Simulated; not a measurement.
## TiCrP2 under changes of volume

One of the cells (14.839 Å³/atom); the others are scaled copies at fixed shape and fractional positions:

```xyz
4
Lattice="3.4532 0.0000 0.0000 -1.7266 2.9906 0.0000 0.0000 0.0000 5.7477" Properties=species:S:1:pos:R:3 pbc="T T T"
Cr    0.0000    0.0000    2.8738
Ti    0.0000    0.0000    0.0000
P     1.7266    0.9969    4.2180
P     0.0000    1.9937    1.5297
```

The cell comes from a database or a generator and needn't be the stable form of this composition.

| Quantity | Value |
| --- | --- |
| Program | unnamed code |
| Functional | PBEsol |
| Potentials or basis | built-in PAW |
| Cutoff | 420 eV (not typed: the program's choice for these potentials) |
| k mesh | 9 × 9 × 5 |
| Occupations | fermi-dirac, width 0.05 eV |
| Spin | collinear spin, ferromagnetic start |
| Starting moments | [3.0, 1.0, 0.0, 0.0] μB |

```tsv
volume (Å³/atom)	energy over the lowest point (meV/atom)	pressure (GPa)	moment (μB per cell)	largest force (eV/Å)
13.949	2.74	2.7	1.83	0.159
14.246	0.00	0.1	2.07	0.126
14.543	1.99	-2.5	2.23	0.102
14.839	8.55	-4.8	2.36	0.078
15.136	19.37	-7.1	2.46	0.054
15.433	34.28	-9.2	2.52	0.032
15.730	?	?	?	?
```

What does the run at 15.730 Å³/atom give?

Energy over the lowest point 53.00 meV/atom; pressure -11.0 GPa; moment 2.57 μB per cell; largest force 0.010 eV/Å.

Worked out: A Birch-Murnaghan fit of order 3 (a polynomial in V^(-2/3)) to the other rows has its minimum at 14.27 Å³/atom with B0 = V·E''(V) = 123 GPa (rough, since the energies scatter) at fixed shape and positions, which overstates the stiffness. It gives 53.02 meV/atom at 15.730 Å³/atom, against the run's 53.00, and -dE/dV = -11.1 GPa, against -11.0. A parabola through the other rows of the moment, of slope -0.0227 μB per Å³/atom there, extrapolates to 2.53 μB, against the run's 2.57.

Energies are extrapolated to zero smearing.

Caveats: a cell with one magnetic atom can't hold antiferromagnetic order, which such compounds often take; the PAW data sets come from PBE, with cores solved anew for the run's functional, which leaves a small shift of forces and pressure.

Timing: 7 timed runs behind this (PBEsol single point; inputs of 4 atoms) needed 7.7 to 9.9 s of wall time each (median 8.3 s), on one thread of Intel Xeon at 2.3 GHz. Launch command: `dft run input.yaml --threads 1 --pin off --max-ram 3584MiB --backend cpu --events-out ev --progress --plain --runs-dir out`. The hosts were shared, and the program was a development build.
